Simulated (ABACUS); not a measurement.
A run of ABACUS 3.10.1 is set up as follows.

File INPUT:

```
INPUT_PARAMETERS
suffix              InAg
calculation         scf
basis_type          pw
pseudo_dir          ./
symmetry            1
dft_functional      pbe
ecutwfc             82
pseudo_rcut         10
nspin               1
nbands              20
ks_solver           dav
smearing_method     fd
smearing_sigma      0.00367493
scf_thr             1e-08
scf_nmax            100
mixing_type         broyden
mixing_beta         0.7
cal_force           1
cal_stress          1
kpar                4
```

File STRU:

```
ATOMIC_SPECIES
In 114.8180 In.upf
Ag 107.8682 Ag.upf

LATTICE_CONSTANT
1.8897261246

LATTICE_VECTORS
3.4647886600 0.0000000000 0.0000000000
0.0000000000 3.4647886600 0.0000000000
0.0000000000 0.0000000000 3.4647886600

ATOMIC_POSITIONS
Direct

In
0.0
1
0.4970580000 0.4865210000 0.5010730000 1 1 1

Ag
0.0
1
0.0022120000 0.0052110000 -0.0121180000 1 1 1
```

Contents of KPT:

```
K_POINTS
0
Gamma
8 8 8 0 0 0
```

Potentials or basis: PseudoDojo NC SR 0.4.1 PBE standard, plane waves.

Run with:

```console
$ OMP_NUM_THREADS=1 mpirun -np 4 abacus > log
```

Predict the band gap on the k mesh.

none (metal or under the smearing width).

What does it give for the largest force?

0.179 eV/Å.

Forces in eV/Å, atoms in the order of the input:
```
In   0.040  0.142 -0.102
Ag  -0.040 -0.142  0.102
```

Run time: the PBE single point behind this (2 atoms in its input) took 40 s on 4 MPI ranks of Intel Xeon 6975P-C (Granite Rapids). The host was shared, so the time is rough.
